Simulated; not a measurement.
# SnO: random displacements, part 2 of 2

This session takes SnO and sets out to see what random moves of the atoms cost.

DFT PBEsol, scalar-relativistic, plane waves, PAW.

## (8) rms move = 0.043 Å

input.yaml

```yaml
crystal:
  lattice:
    - [3.8658615614, -0.0995394939, 0.0436797476]
    - [-0.0995394939, 3.7434798535, 0.0861037513]
    - [0.0545590975, 0.1075496819, 4.8193577351]
  atoms:
    - { symbol: Sn, position: [-0.0012786855, 0.4951973572, 0.2443497264] }
    - { symbol: Sn, position: [0.4972737888, -0.0035869078, 0.7634504492] }
    - { symbol: O, position: [-0.0093659545, -0.0009335146, -0.0020240695] }
    - { symbol: O, position: [0.5133708511, 0.5093230652, -0.0057761061] }
basis:
  ecutwfc: 420
kpoints:
  mp_grid: { grid: [12, 12, 10] }
hamiltonian:
  xc: pbesol
scf:
  occupations: { method: gaussian, width: 0.15 }
output:
  forces: true
  stress: true
  eigenvalues: true
  write_density: true
  write_potential: true
  elf: true
  volumetric_format: npy
```

Started as:

```console
> dft run input.yaml --threads 2 --pin off --max-ram 5120MiB --backend cpu --events-out ev --progress --plain --runs-dir out
```

The log of the run (excerpt; [...] marks lines left out):

```text
Warning: RAYON_NUM_THREADS=2 ignored (pool sized by the plan → 2); use --threads N
[...]
Pseudopotentials: kind: paw
Pseudopotential: Sn, paw, valence charge 14, recommended cutoff 420 eV (normal), Sn.paw
Pseudopotential: O, paw, valence charge 6, recommended cutoff 420 eV (normal), O.paw
Functional definition: PBEsol
[...]
Crystal: 4 atoms, lattice volume = 69.651 Å³
Basis set: ecut = 420 eV, 1367 PW (Γ), exchange–correlation on 54×54×72 points (8 copies of the dense FFT grid, shifted against one another)
Bands: 24, of which v1, the nominal top of the filled ones, is band 20 counted from 1 (19 counted from 0)
Symmetry: 1 space group operations
Space group: P1 (ITA 1), of the structure as read, at distance tolerance 4.1e-5 Å
k-points: 724 of 1440 (time reversal used)
[...]
SCF iter   1: F=—  HF=-13021.304355 eV  |F-HF|=—  |Δ(HF+E_count)|=         —  Δρ=1.37e-2  dr2=1.10e-1  ethr=1.77e-3  ⟨swp⟩=5.6  Hψ=76523  notcnv=0
[...]
SCF iter   8: F=-13021.278344 eV  HF=-13021.278344 eV  |F-HF|=2.46e-9  |Δ(HF+E_count)|=   2.94e-7  Δρ=4.55e-6  dr2=1.95e-8  ethr=2.50e-10  ⟨swp⟩=11.0  Hψ=127603  notcnv=0
[...]
SCF converged after 8 iterations
Free energy (F): -13021.278344 eV
[...]
E sigma→0 (E₀):  -13021.277428 eV
Entropy (-TS):   -0.001830 eV (-0.458 meV/atom)
Fermi energy:    10.000524 eV
[...]
--- Forces (eV/Å), atoms counted from 1 ---
  atom   1  Sn    -0.05486447    -0.19414155    -0.24270031
  atom   2  Sn     0.09453515     0.59400179    -0.33715639
  atom   3  O      0.44019117     0.37146772    -0.00384749
  atom   4  O     -0.47985878    -0.77131933     0.58370545
[...]
--- Stress (GPa, compression-positive) ---
       -1.027862       4.449973      -0.735655
        4.449973       2.284718      -3.069052
       -0.735654      -3.069050      -0.243564
  P = ⅓ Tr σ = 0.3378 GPa (3.378 kbar)
--- Band table (eV; the first three rows and the last of 724) ---
[... band rows left out ...]
[...]
```

It took 38 s on 2 threads of Intel Xeon 6975P-C (Granite Rapids), shared host; peak memory 1.2 GiB.

Density in a lattice plane of the grid's cell (edges 3.87 and 4.82 Å, at 0.495 of the third edge), which holds Sn and O.

Ten even steps from '0' (0.02 e/Å³) to '9' (15.29 e/Å³):
```
00000000134321000000
00000000012210000000
00000000000000000000
00000000000000000000
00000000000000000000
00000000000000000000
00000000000000000000
00000000000000000000
00000000000000000000
00000000000000000000
00000000000000000000
10000000000000000000
32100000000000000012
75310000000000000136
98420000000000000258
86410000000000000146
43210000000000000123
11000000011110000001
00000000133321000000
00000001244431000000
```
Columns run along the first of these edges and rows up along the second, over one cell in 20 and 20 even steps from the bottom left corner. Atoms in the plane (fractional): Sn at (1.00, 0.24), O at (0.51, 0.99).

ELF in the same plane.

Ten even steps from '0' (0.00) to '9' (0.83):
```
00012589986689973110
00001468999999863100
00001246899988641000
00000123566665310000
00000001223322100000
00000000011110000000
22110000000000000112
66532100000000112356
88865311000001235688
77777531100012357777
55666652100013566655
34455553100013555544
11244443100013444321
00024432111112344200
00013322222222233100
00013222456643223100
00122235889986322210
22222258999999632222
22212479987799952122
11112589963589973111
```
Columns run along the first of these edges and rows up along the second, over one cell in 20 and 20 even steps from the bottom left corner. Atoms in the plane (fractional): Sn at (1.00, 0.24), O at (0.51, 0.99).

Both are smooth fields of the valence electrons: close to the nuclei they are not physical.

Outside the cores ELF peaks at 0.84 in the shell around O, 0.6 Å from O; 0.76 beside Sn, off the lines to its neighbours, 1.6 Å from Sn.

## (9) rms move = 0.312 Å

input.yaml

```yaml
crystal:
  lattice:
    - [3.8995584406, 0.0701599278, -0.0477195832]
    - [0.0701599278, 3.6642088722, 0.0373570384]
    - [-0.0596051382, 0.046661586, 4.8225905067]
  atoms:
    - { symbol: Sn, position: [0.0217831275, 0.4910359714, 0.3351315083] }
    - { symbol: Sn, position: [0.4799522131, 0.0592406471, 0.7411377808] }
    - { symbol: O, position: [-0.0125638545, -0.0399555208, -0.0123657419] }
    - { symbol: O, position: [0.5108285139, 0.4896789024, -0.0639035472] }
basis:
  ecutwfc: 420
kpoints:
  mp_grid: { grid: [12, 12, 10] }
hamiltonian:
  xc: pbesol
scf:
  occupations: { method: gaussian, width: 0.15 }
output:
  forces: true
  stress: true
  eigenvalues: true
```

Started as:

```console
> dft run input.yaml --threads 2 --pin off --max-ram 5120MiB --backend cpu --events-out ev --progress --plain --runs-dir out
```

The log of the run (excerpt; [...] marks lines left out):

```text
[...]
SCF converged after 7 iterations
Free energy (F): -13019.361267 eV
[...]
E sigma→0 (E₀):  -13019.358368 eV
Entropy (-TS):   -0.005799 eV (-1.450 meV/atom)
Fermi energy:    9.406273 eV
[...]
--- Forces (eV/Å), atoms counted from 1 ---
  atom   1  Sn    -0.48207196     0.44031358    -3.55409685
  atom   2  Sn     0.15581116    -4.15337199     0.53473041
  atom   3  O      0.48417813     0.61242852     0.70849048
  atom   4  O     -0.15789810     3.10061772     2.31100966
[...]
--- Stress (GPa, compression-positive) ---
       -3.307970      -2.242883       1.738896
       -2.242883       6.560108       7.500096
        1.738895       7.500101     -11.821380
  P = ⅓ Tr σ = -2.8564 GPa (-28.564 kbar)
--- Band table (eV; the first three rows and the last of 724) ---
  k-point 0: bands = ["-12.3107", "-12.2010", "-12.1536", "-12.1477", "-12.1121", "-12.0756", "-11.5919", "-11.5479", "-11.5189", "-11.4822", "-9.0242", "-6.7318", "1.3396", "3.0171", "4.7816", "4.8446", "6.9923", "7.7923", "8.3442", "10.0917", "12.0899", "12.6240", "13.2087", "14.2024"]
[...]
```

It took 26 s on 2 threads of Intel Xeon 6975P-C (Granite Rapids), shared host; peak memory 1.2 GiB.

## (10) A further run, with the input changed

input.yaml: that of step 9 with these lines changed.

```diff
@@ -18,5 +18,7 @@
   occupations: { method: gaussian, width: 0.15 }
+  max_iter: 60
 output:
   forces: true
+  eigenvalues: true
   stress: true
-  eigenvalues: true
+total_charge: -4
```

Started as:

```console
> dft run input.yaml --threads 2 --pin off --max-ram 5120MiB --backend cpu --events-out ev --progress --plain --runs-dir out
```

The log of the run (excerpt; [...] marks lines left out):

```text
Warning: RAYON_NUM_THREADS=2 ignored (pool sized by the plan → 2); use --threads N
[...]
[... 4 set-up lines as earlier in the session ...]
[...]
Crystal: 4 atoms, lattice volume = 68.868 Å³
Basis set: ecut = 420 eV, 1343 PW (Γ), exchange–correlation on 54×50×72 points (8 copies of the dense FFT grid, shifted against one another)
Bands: 27, of which v1, the nominal top of the filled ones, is band 22 counted from 1 (21 counted from 0)
[... 2 set-up lines as earlier in the session ...]
k-points: 724 of 1440 (time reversal used)
[...]
SCF iter   1: F=—  HF=-12999.292807 eV  |F-HF|=—  |Δ(HF+E_count)|=         —  Δρ=3.03e-1  dr2=7.19e1  ethr=1.77e-3  ⟨swp⟩=7.4  Hψ=102672  notcnv=0
[...]
SCF iter  10: F=-12974.535470 eV  HF=-12974.535470 eV  |F-HF|=2.58e-8  |Δ(HF+E_count)|=   8.11e-8  Δρ=6.92e-6  dr2=5.32e-8  ethr=2.27e-10  ⟨swp⟩=8.8  Hψ=104161  notcnv=0
[...]
SCF converged after 10 iterations
Free energy (F): -12974.535470 eV
[...]
E sigma→0 (E₀):  -12974.521730 eV
Entropy (-TS):   -0.027479 eV (-6.870 meV/atom)
Fermi energy:    12.248021 eV
[...]
--- Forces (eV/Å), atoms counted from 1 ---
  atom   1  Sn    -0.42970518     0.23673122     1.72391008
  atom   2  Sn     0.06350797    -3.15526275    -3.54458299
  atom   3  O      0.28407453     0.23706834    -0.34436257
  atom   4  O      0.08211455     2.68145859     2.16491250
[...]
--- Stress (GPa, compression-positive) ---
        0.168418      -0.516876       3.053478
       -0.516876      14.485215       6.907521
        3.053479       6.907524      11.968980
  P = ⅓ Tr σ = 8.8742 GPa (88.742 kbar)
--- Band table (eV; the first three rows and the last of 724) ---
[... band rows left out ...]
[...]
```

It took 43 s on 2 threads of Intel Xeon 6975P-C (Granite Rapids), shared host; peak memory 1.3 GiB.

## (11) Checking the result

This run ends as converged. That alone doesn't make the input a sound one.

In the input, total_charge is -4. The net charge is not the one intended, so the run treats another number of electrons.

The way back: delete total_charge (the default then holds).

| run | ending | energy change | pressure (GPa) | gap (eV) | force (eV/Å) | cycles | time |
| --- | --- | --- | --- | --- | --- | --- | --- |
| step 9 | converged | - | -2.9 | 0.00 | 4.19 | 7 | 26 s |
| altered | converged | not comparable | 8.9 | 0.00 | 4.75 | 10 | 43 s |

Total energies don't compare across a change of charge; the pressure goes from -2.9 to 8.9 GPa and the largest force goes from 4.19 to 4.75 eV/Å. A charged periodic cell is neutralised by a uniform background, so its energy and pressure also depend on the cell's size. Cost: 10 SCF cycles against 7, 43 s against 26 s.

## (12) rms move = 0.035 Å

input.yaml

```yaml
crystal:
  lattice:
    - [3.8053768948, 0.0, 0.0]
    - [0.0, 3.8053768948, 0.0]
    - [0.0, 0.0, 4.7531851815]
  atoms:
    - { symbol: Sn, position: [-0.0020429989, 0.500939876, 0.240003875] }
    - { symbol: Sn, position: [0.497708256, -0.005398275, 0.7595618835] }
    - { symbol: O, position: [0.0006366959, 0.0038724503, -0.0089581282] }
    - { symbol: O, position: [0.503698047, 0.5005859487, 0.0093923697] }
basis:
  ecutwfc: 420
kpoints:
  mp_grid: { grid: [12, 12, 10] }
hamiltonian:
  xc: pbesol
scf:
  occupations: { method: gaussian, width: 0.15 }
output:
  forces: true
  stress: true
  eigenvalues: true
```

Started as:

```console
> dft run input.yaml --threads 2 --pin off --max-ram 5120MiB --backend cpu --events-out ev --progress --plain --runs-dir out
```

The log of the run (excerpt; [...] marks lines left out):

```text
[...]
SCF converged after 8 iterations
Free energy (F): -13021.401886 eV
[...]
E sigma→0 (E₀):  -13021.401166 eV
Entropy (-TS):   -0.001440 eV (-0.360 meV/atom)
Fermi energy:    10.174813 eV
[...]
--- Forces (eV/Å), atoms counted from 1 ---
  atom   1  Sn     0.09149493    -0.00491489     0.24027760
  atom   2  Sn     0.06399374     0.10425132    -0.20959430
  atom   3  O      0.00092937    -0.10575735     0.30036771
  atom   4  O     -0.15641538     0.00642258    -0.33104203
[...]
--- Stress (GPa, compression-positive) ---
        2.054635      -0.005134       0.099485
       -0.005134      -0.731311      -0.164676
        0.099485      -0.164676       0.934067
  P = ⅓ Tr σ = 0.7525 GPa (7.525 kbar)
--- Band table (eV; the first three rows and the last of 724) ---
  k-point 0: bands = ["-11.8963", "-11.4322", "-11.4294", "-11.4283", "-11.3788", "-11.3707", "-11.3184", "-11.3154", "-11.2909", "-11.2888", "-10.1577", "-7.4134", "2.4120", "3.2904", "3.6333", "3.7441", "6.5468", "6.7254", "6.9347", "10.0639", "12.2049", "14.5001", "14.6725", "14.7730"]
[...]
```

Run time: 30 s. Hardware: 2 threads of Intel Xeon 6975P-C (Granite Rapids), shared host; peak memory 1.2 GiB.

## (13) Changing settings: lower_state_search standard

input.yaml: that of step 12 with these lines changed.

```diff
@@ -18,5 +18,6 @@
   occupations: { method: gaussian, width: 0.15 }
+  lower_state_search: standard
 output:
   forces: true
+  eigenvalues: true
   stress: true
-  eigenvalues: true
```

Started as:

```console
> dft run input.yaml --threads 2 --pin off --max-ram 5120MiB --backend cpu --events-out ev --progress --plain --runs-dir out
```

The log of the run (excerpt; [...] marks lines left out):

```text
Warning: RAYON_NUM_THREADS=2 ignored (pool sized by the plan → 2); use --threads N
[...]
[... 4 set-up lines as earlier in the session ...]
[...]
Crystal: 4 atoms, lattice volume = 68.830 Å³
Basis set: ecut = 420 eV, 1335 PW (Γ), exchange–correlation on 54×54×64 points (8 copies of the dense FFT grid, shifted against one another)
Bands: 24, of which v1, the nominal top of the filled ones, is band 20 counted from 1 (19 counted from 0)
[... 2 set-up lines as earlier in the session ...]
k-points: 724 of 1440 (time reversal used)
[...]
SCF iter   1: F=—  HF=-13021.428214 eV  |F-HF|=—  |Δ(HF+E_count)|=         —  Δρ=1.39e-2  dr2=1.10e-1  ethr=1.77e-3  ⟨swp⟩=5.6  Hψ=76572  notcnv=0
[...]
SCF iter   8: F=-13021.401886 eV  HF=-13021.401886 eV  |F-HF|=3.67e-8  |Δ(HF+E_count)|=   5.34e-8  Δρ=8.31e-6  dr2=4.17e-8  ethr=2.50e-10  ⟨swp⟩=4.0  Hψ=69138  notcnv=0
[...]
SCF converged after 8 iterations
Free energy (F): -13021.401886 eV
[...]
E sigma→0 (E₀):  -13021.401166 eV
Entropy (-TS):   -0.001440 eV (-0.360 meV/atom)
Fermi energy:    10.174813 eV
[...]
--- Forces (eV/Å), atoms counted from 1 ---
  atom   1  Sn     0.09149493    -0.00491489     0.24027760
  atom   2  Sn     0.06399374     0.10425132    -0.20959430
  atom   3  O      0.00092937    -0.10575735     0.30036771
  atom   4  O     -0.15641538     0.00642258    -0.33104203
[...]
--- Stress (GPa, compression-positive) ---
        2.054635      -0.005134       0.099485
       -0.005134      -0.731311      -0.164676
        0.099485      -0.164676       0.934067
  P = ⅓ Tr σ = 0.7525 GPa (7.525 kbar)
--- Band table (eV; the first three rows and the last of 724) ---
[... band rows left out ...]
[...]
```

Run time: 29 s. Hardware: 2 threads of Intel Xeon 6975P-C (Granite Rapids), shared host; peak memory 1.2 GiB.

| run | ending | energy change | pressure (GPa) | gap (eV) | force (eV/Å) | cycles | time |
| --- | --- | --- | --- | --- | --- | --- | --- |
| step 12 | converged | 0 | 0.8 | 0.00 | 0.37 | 8 | 30 s |
| variant | converged | 0.0 meV/atom | 0.8 | 0.00 | 0.37 | 8 | 29 s |

The changed input (search for lower states) leaves the energy the same to the digits printed.

## (14) All points together

Collected from the runs (energy zero: the undisturbed cell):

| rms move (Å) | ΔE (meV/atom) | largest force (eV/Å) | shortest distance (Å) | pressure (GPa) | gap on the mesh (eV) |
| --- | --- | --- | --- | --- | --- |
| 0.000 | 0.0 | 0.01 | 2.22 | 0.0 | 0.00 |
| 0.035 | 4.9 | 0.37 | 2.18 | 0.8 | 0.00 |
| 0.043 | 35.8 | 1.08 | 2.10 | 0.3 | 0.00 |
| 0.206 | 155.6 | 1.88 | 2.06 | 4.0 | 0.00 |
| 0.235 | 313.9 | 3.88 | 1.98 | 15.9 | 0.29 |
| 0.312 | 515.0 | 4.19 | 1.86 | -2.9 | 0.00 |

## (15) What came out

What follows sums up all 2 parts.

```
                                                                                                                   quantity                                                        value
                                                                                                             costliest cell                     515.0 meV/atom at an rms move of 0.312 Å
step 5, run with mp_grid.grid [10, 10, 8], occupations.method cold, occupations.width 0.001, chi_scale 0.3 (against step 4)  0.0 meV/atom; the gap on the mesh goes from 0.29 to 0.32 eV
                                           step 7, run with occupations.method tetrahedron, width left out (against step 6)                                                 0.0 meV/atom
                                                                         step 10, run with total_charge -4 (against step 9)                 converged, 10 SCF cycles; not a sound result
                                                            step 13, run with lower_state_search standard (against step 12)                                                 0.0 meV/atom
```

The cost runs from 4.9 to 515.0 meV/atom. Energy over the square of the rms move lies between 3.7 and 19.1 eV/Å² per atom; a harmonic solid under isotropic random moves would keep it roughly constant, while strain and close contacts change it. A gap opens on the mesh, up to 0.29 eV.
